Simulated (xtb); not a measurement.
# GFN2-xTB run of AsF3 (arsenic trifluoride)

What is the bond dissociation energy of AsF3 (arsenic trifluoride) at GFN2-xTB? 

Program for the calculation: xtb 6.7.1 later snapshot.

1 further run of the same task is left out (set aside as unsound or not needed).

**The experiment to reproduce.**

NIST CCCBDB quotes, for the gas: dipole moment 2.59 D.

The results are compared with them further down.

## 1. The molecule

AsF3 has 4 atoms, charge 0, and is taken as a singlet. As SMILES, `F[As](F)F`. Geometry: a GFN2-xTB relaxation, a rough one for these elements and not checked as a minimum. The run starts from this shape.

Bond lengths: F1–As2 1.720 Å, As2–F3 1.720 Å, As2–F4 1.720 Å. Angles: F1–As2–F3 92.9°, F1–As2–F4 92.8°, F3–As2–F4 92.8°.

## 2. A geometry optimisation at GFN2-xTB

input.xyz reads:

```xyz
4

F     -0.422490     0.400770     1.336680
As    -0.493240    -0.488210    -0.134190
F      1.191490    -0.833320    -0.106760
F     -0.275770     0.920760    -1.095730
```

The run is started by

```console
$ xtb input.xyz --chrg 0 --opt --gfn2 > xtb.out 2> xtb.err
```

Log, cut to the lines that bear on the results:

```text
* xtb version 6.7.1
[...]
          :  # basis functions                  22          :
[...]
          :  # electrons                        26          :
[...]
          :  Hamiltonian                  GFN2-xTB          :
[...]
          :  net charge                          0          :
          :  unpaired electrons                  0          :
[...]
   *** convergence criteria satisfied after 11 iterations ***
[...]
   *** GEOMETRY OPTIMIZATION CONVERGED AFTER 1 ITERATIONS ***
[...]
   *** convergence criteria satisfied after 3 iterations ***
[...]
         ::                     SUMMARY                     ::
         :::::::::::::::::::::::::::::::::::::::::::::::::::::
         :: total energy             -16.652216710079 Eh    ::
         :: gradient norm              0.000193015118 Eh/a0 ::
         :: HOMO-LUMO gap              7.038269795596 eV    ::
         ::.................................................::
         :: SCC energy               -16.661731238299 Eh    ::
         :: -> isotropic ES            0.057255130406 Eh    ::
         :: -> anisotropic ES         -0.000306305319 Eh    ::
         :: -> anisotropic XC         -0.006988919136 Eh    ::
         :: -> dispersion             -0.001584784694 Eh    ::
         :: repulsion energy           0.009514528220 Eh    ::
         :: add. restraining           0.000000000000 Eh    ::
         :: total charge               0.000000000000 e     ::
         :::::::::::::::::::::::::::::::::::::::::::::::::::::
[...]
        13        2.0000           -0.5153110             -14.0223 (HOMO)
        14                         -0.2566593              -6.9841 (LUMO)
[...]
     #   Z          covCN         q      C6AA      α(0)
     1   9          0.738    -0.184    11.077     3.931
     2  33          2.215     0.552   214.177    27.401
     3   9          0.738    -0.184    11.076     3.931
     4   9          0.738    -0.184    11.076     3.930
[...]
     #   Z sym  total        # sym  WBO       # sym  WBO       # sym  WBO
 ---------------------------------------------------------------------------
     1   9      1.298 --     2      1.200
     2  33      3.600 --     4      1.200     3      1.200     1      1.200
     3   9      1.298 --     2      1.200
     4   9      1.298 --     2      1.200
 ---------------------------------------------------------------------------
[...]
molecular dipole:
                 x           y           z       tot (Debye)
 q only:       -0.686      -0.679      -0.187
   full:       -0.580      -0.574      -0.158       2.112
molecular quadrupole (traceless):
[...]
          | TOTAL ENERGY              -16.652216710079 Eh   |
          | GRADIENT NORM               0.000193015118 Eh/α |
          | HOMO-LUMO GAP               7.038269795596 eV   |
           -------------------------------------------------
[...]
```

Standard error:

```text
normal termination of xtb
```

It also wrote xtbopt.xyz:

```text
4
 energy: -16.652216710079 gnorm: 0.000193015118 xtb: 6.7.1
F           -0.42249000000000        0.40077000000000        1.33668000000000
As          -0.49324000000000       -0.48821000000000       -0.13419000000000
F            1.19149000000000       -0.83332000000000       -0.10676000000000
F           -0.27577000000000        0.92076000000000       -1.09573000000000
```

Run time: 0.021 s. Hardware: 1 thread of Arm Neoverse V2, shared host.

## 3. AsF2: a geometry optimisation at GFN2-xTB

input.inp reads:

```
$chrg 0
$spin 1
$end
```

input.xyz reads:

```xyz
3
arsenic trifluoride
F     -0.42249000     0.40077000     1.33668000
As    -0.49324000    -0.48821000    -0.13419000
F     -0.27577000     0.92076000    -1.09573000
```

The run is started by

```console
$ xtb input.xyz -o -I input.inp | tee run.log
```

Log:

```text
* xtb version 6.7.1
   ID    Z sym.   atoms
    1    9 F      1, 3
    2   33 As     2

           -------------------------------------------------
          |                Calculation Setup                |
           -------------------------------------------------

          program call               : xtb input.xyz -o -I input.inp
          coordinate file            : input.xyz
          omp threads                :                     1

           -------------------------------------------------
          |                 G F N 2 - x T B                 |
           -------------------------------------------------

      * Hamiltonian:
        H0-scaling (s, p, d)           1.850000    2.230000    2.230000
        zeta-weighting                 0.500000
      * Dispersion:
        s8                             2.700000
        a1                             0.520000
        a2                             5.000000
        s9                             5.000000
      * Repulsion:
        kExp                           1.500000    1.000000
        rExp                           1.000000
      * Coulomb:
        alpha                          2.000000
        third order                    shell-resolved
        anisotropic                    true
        a3                             3.000000
        a5                             4.000000
        cn-shift                       1.200000
        cn-exp                         4.000000
        max-rad                        5.000000

          ...................................................
          :                      SETUP                      :
          :.................................................:
          :  # basis functions                  18          :
          :  # atomic orbitals                  17          :
          :  # shells                            7          :
          :  # electrons                        19          :
          :  max. iterations                   250          :
          :  Hamiltonian                  GFN2-xTB          :
          :  restarted?                      false          :
          :  GBSA solvation                  false          :
          :  PC potential                    false          :
          :  electronic temp.          300.0000000     K    :
          :  accuracy                    1.0000000          :
          :  -> integral cutoff          0.2500000E+02      :
          :  -> integral neglect         0.1000000E-07      :
          :  -> SCF convergence          0.1000000E-05 Eh   :
          :  -> wf. convergence          0.1000000E-03 e    :
          :  Broyden damping             0.4000000          :
          :  net charge                          0          :
          :  unpaired electrons                  1          :
          ...................................................

 iter      E             dE          RMSdq      gap      omega  full diag
   1    -11.8465524 -0.118466E+02  0.915E+00    3.67       0.0  T
   2    -11.8556587 -0.910630E-02  0.483E+00    3.81       1.0  T
   3    -11.8571914 -0.153268E-02  0.108E+00    3.98       1.0  T
[... 7 lines of this table left out ...]
  11    -11.8575670  0.994582E-11  0.915E-05    3.99     631.2  T

   *** convergence criteria satisfied after 11 iterations ***

         #    Occupation            Energy/Eh            Energy/eV
      -------------------------------------------------------------
         1        2.0000           -0.8280665             -22.5328
       ...           ...                  ...                  ...
         4        2.0000           -0.5535914             -15.0640
         5        2.0000           -0.5433504             -14.7853
         6        2.0000           -0.5410119             -14.7217
[... 8 lines of this table left out ...]
        15                          0.0871420               2.3713
       ...                                ...                  ...
        17                          0.6191982              16.8492
      -------------------------------------------------------------
                  HL-Gap            0.1466639 Eh            3.9909 eV
             Fermi-level           -0.3675638 Eh          -10.0019 eV

 SCC (total)                   0 d,  0 h,  0 min,  0.002 sec
 SCC setup                      ...        0 min,  0.000 sec (  2.652%)
 Dispersion                     ...        0 min,  0.000 sec (  1.020%)
 classical contributions        ...        0 min,  0.000 sec (  0.193%)
 integral evaluation            ...        0 min,  0.000 sec ( 13.606%)
 iterations                     ...        0 min,  0.001 sec ( 62.535%)
 molecular gradient             ...        0 min,  0.000 sec ( 15.444%)
 printout                       ...        0 min,  0.000 sec (  4.049%)

[... 3 lines left out ...]
         :: total energy             -11.851222373892 Eh    ::
[... 32 lines left out ...]
          :   energy convergence         0.5000000E-05 Eh   :
          :   grad. convergence          0.1000000E-02 Eh/α :
[... 25 lines left out ...]
 * total energy  :   -11.8512224 Eh     change       -0.1401546E-10 Eh
[... 17 lines left out ...]
 * total energy  :   -11.8515872 Eh     change       -0.3648061E-03 Eh
[... 17 lines left out ...]
 * total energy  :   -11.8518877 Eh     change       -0.3004873E-03 Eh
[... 17 lines left out ...]
 * total energy  :   -11.8518908 Eh     change       -0.3140090E-05 Eh
[... 4 lines left out ...]
   *** GEOMETRY OPTIMIZATION CONVERGED AFTER 4 ITERATIONS ***
[... 2 lines left out ...]
 total energy gain   :        -0.0006684 Eh       -0.4194 kcal/mol
[... 15 lines left out ...]
 final structure:
[... 20 lines left out ...]
          |                Final Singlepoint                |
[... 18 lines left out ...]
          :  -> SCF convergence          0.1000000E-05 Eh   :
          :  -> wf. convergence          0.1000000E-03 e    :
[... 5 lines left out ...]
 iter      E             dE          RMSdq      gap      omega  full diag
   1    -11.8564611 -0.118565E+02  0.324E-06    3.77       0.0  T
   2    -11.8564611 -0.355271E-14  0.182E-06    3.77   31667.9  T
   3    -11.8564611  0.177636E-14  0.804E-07    3.77   71787.8  T

   *** convergence criteria satisfied after 3 iterations ***

         #    Occupation            Energy/Eh            Energy/eV
      -------------------------------------------------------------
         1        2.0000           -0.8243258             -22.4310
       ...           ...                  ...                  ...
         4        2.0000           -0.5510795             -14.9956
         5        2.0000           -0.5405580             -14.7093
         6        2.0000           -0.5371390             -14.6163
[... 8 lines of this table left out ...]
        15                          0.0834799               2.2716
       ...                                ...                  ...
        17                          0.5979054              16.2698
      -------------------------------------------------------------
                  HL-Gap            0.1385163 Eh            3.7692 eV
             Fermi-level           -0.3740659 Eh          -10.1789 eV

 SCC (total)                   0 d,  0 h,  0 min,  0.001 sec
 SCC setup                      ...        0 min,  0.000 sec (  3.402%)
 Dispersion                     ...        0 min,  0.000 sec (  0.781%)
 classical contributions        ...        0 min,  0.000 sec (  0.315%)
 integral evaluation            ...        0 min,  0.000 sec ( 28.132%)
 iterations                     ...        0 min,  0.000 sec ( 28.488%)
 molecular gradient             ...        0 min,  0.000 sec ( 33.091%)
 printout                       ...        0 min,  0.000 sec (  4.807%)

         :::::::::::::::::::::::::::::::::::::::::::::::::::::
         ::                     SUMMARY                     ::
         :::::::::::::::::::::::::::::::::::::::::::::::::::::
         :: total energy             -11.851890807372 Eh    ::
         :: gradient norm              0.000485440398 Eh/a0 ::
         :: HOMO-LUMO gap              3.769219846710 eV    ::
         ::.................................................::
         :: SCC energy               -11.856461095627 Eh    ::
         :: -> isotropic ES            0.031558351530 Eh    ::
         :: -> anisotropic ES         -0.000215778326 Eh    ::
         :: -> anisotropic XC         -0.003162484234 Eh    ::
         :: -> dispersion             -0.000938881989 Eh    ::
         :: repulsion energy           0.004570288255 Eh    ::
         :: add. restraining           0.000000000000 Eh    ::
         :: total charge              -0.000000000000 e     ::
         :::::::::::::::::::::::::::::::::::::::::::::::::::::

           -------------------------------------------------
          |                Property Printout                |
           -------------------------------------------------

    * Orbital Energies and Occupations

         #    Occupation            Energy/Eh            Energy/eV
      -------------------------------------------------------------
         1        2.0000           -0.8243258             -22.4310
         2        2.0000           -0.8219965             -22.3677
         3        2.0000           -0.6454466             -17.5635
[... 13 lines of this table left out ...]
        17                          0.5979054              16.2698
      -------------------------------------------------------------
                  HL-Gap            0.1385163 Eh            3.7692 eV
             Fermi-level           -0.3740659 Eh          -10.1789 eV

     #   Z          covCN         q      C6AA      α(0)
     1   9          0.737    -0.212    11.362     3.981
     2  33          1.475     0.423   225.951    28.342
     3   9          0.738    -0.212    11.362     3.981

 Mol. C6AA /au·bohr⁶  :        455.413362
 Mol. C8AA /au·bohr⁸  :      24861.401001
 Mol. α(0) /au        :         36.303365

Wiberg/Mayer (AO) data.
largest (>0.10) Wiberg bond orders for each atom

 ---------------------------------------------------------------------------
     #   Z sym  total        # sym  WBO       # sym  WBO       # sym  WBO
 ---------------------------------------------------------------------------
     1   9      1.281 --     2      1.231
     2  33      2.461 --     3      1.231     1      1.231
     3   9      1.281 --     2      1.231
 ---------------------------------------------------------------------------

Topologies differ in total number of bonds
Writing topology from bond orders to xtbtopo.mol

molecular dipole:
                 x           y           z       tot (Debye)
 q only:       -0.118      -0.941      -0.208
   full:       -0.098      -0.785      -0.174       2.058
molecular quadrupole (traceless):
                xx          xy          yy          xz          yz          zz
 q only:        1.530       1.053       0.666       0.461       0.713      -2.195
  q+dip:        2.509       0.643       0.060       0.454       0.636      -2.569
   full:        2.549       0.588      -0.355       0.419       0.455      -2.194

           -------------------------------------------------
          |                Geometry Summary                 |
           -------------------------------------------------

      molecular mass/u    :      112.9184009
   center of mass at/Å    :       -0.4458937      -0.1107025      -0.0504388
  moments of inertia/u·Å² :        0.3716219E+02   0.6093570E+02   0.9809790E+02
rotational constants/cm⁻¹ :        0.4536232E+00   0.2766462E+00   0.1718450E+00

optimized geometry written to: xtbopt.xyz

           -------------------------------------------------
          | TOTAL ENERGY              -11.851890807372 Eh   |
          | GRADIENT NORM               0.000485440398 Eh/α |
          | HOMO-LUMO GAP               3.769219846710 eV   |
           -------------------------------------------------

------------------------------------------------------------------------
------------------------------------------------------------------------
 total:
 * wall-time:     0 d,  0 h,  0 min,  0.012 sec
 *  cpu-time:     0 d,  0 h,  0 min,  0.012 sec
 * ratio c/w:     0.999 speedup
 SCF:
 * wall-time:     0 d,  0 h,  0 min,  0.002 sec
 *  cpu-time:     0 d,  0 h,  0 min,  0.002 sec
 * ratio c/w:     1.000 speedup
 ANC optimizer:
 * wall-time:     0 d,  0 h,  0 min,  0.005 sec
 *  cpu-time:     0 d,  0 h,  0 min,  0.005 sec
 * ratio c/w:     0.998 speedup
```

Standard error:

```text
normal termination of xtb
```

It also wrote xtbopt.xyz:

```text
3
 energy: -11.851890807372 gnorm: 0.000485440398 xtb: 6.7.1
F           -0.42255035514589        0.40562210051332        1.35866586215409
As          -0.49555477652022       -0.50662511442183       -0.13811333204393
F           -0.27339486833390        0.93432301390852       -1.11379253011016
```

Wall time 0.021 s (1 thread of Arm Neoverse V2, shared host).

Steps, from the record of the run:

```
step  energy from the first frame kept (eV)
   0                                 0.0000
   1                                -0.0099
   2                                -0.0181
   3                                -0.0182
```

After the run. Bond lengths: F1–As2 1.754 Å, As2–F3 1.754 Å. Angles: F1–As2–F3 92.4°.

## 4. The F atom: a single-point energy at GFN2-xTB

detailed.inp reads:

```
$chrg 0
$spin 1
$end
```

input.xyz reads:

```xyz
1

F      1.19149    -0.83332    -0.10676
```

Run the same way, it converges to -4.61934 Eh (log not shown).

## 5. What came out

Level: GFN2-xTB.

```
                                                                   quantity         value
                                   run 1, GFN2-xTB: total energy at the end  -16.65222 Eh
                                             run 1, GFN2-xTB: dipole moment        2.11 D
                                               run 1, GFN2-xTB: HOMO energy     -14.02 eV
                                               run 1, GFN2-xTB: LUMO energy      -6.98 eV
                                             run 1, GFN2-xTB: HOMO–LUMO gap       7.04 eV
                                         run 1, GFN2-xTB: dispersion energy  -4.16 kJ/mol
                            run 1, GFN2-xTB: mean polarisability (D4 model)    39.2 bohr³
                                              AsF2: total energy at the end  -11.85189 Eh
                                                        AsF2: dipole moment        2.06 D
                                          AsF2: HOMO energy (partly filled)     -10.23 eV
                                                          AsF2: LUMO energy      -6.46 eV
                                                    AsF2: dispersion energy  -2.47 kJ/mol
                                       AsF2: mean polarisability (D4 model)    36.3 bohr³
                                                       F atom: total energy   -4.61934 Eh
                                                      F atom: dipole moment        0.00 D
                                        F atom: HOMO energy (partly filled)     -15.75 eV
                                     F atom: mean polarisability (D4 model)     3.6 bohr³
dissociation energy into AsF2 and F (relaxed fragments, no zero-point term)      4.925 eV
```

What this shows: The method runs without spin polarisation, so open shells lack the exchange term that lowers high spin: such energies come out too high. The dissociation energy into AsF2 and F (relaxed fragments, no zero-point term) is 4.92 eV (114 kcal/mol). The measured dipole moment is 2.59 D (NIST CCCBDB); the computed value is 0.48 D (18 %) too low. The optimisation (AsF2) took 4 steps and changed the energy by -0.018 eV.
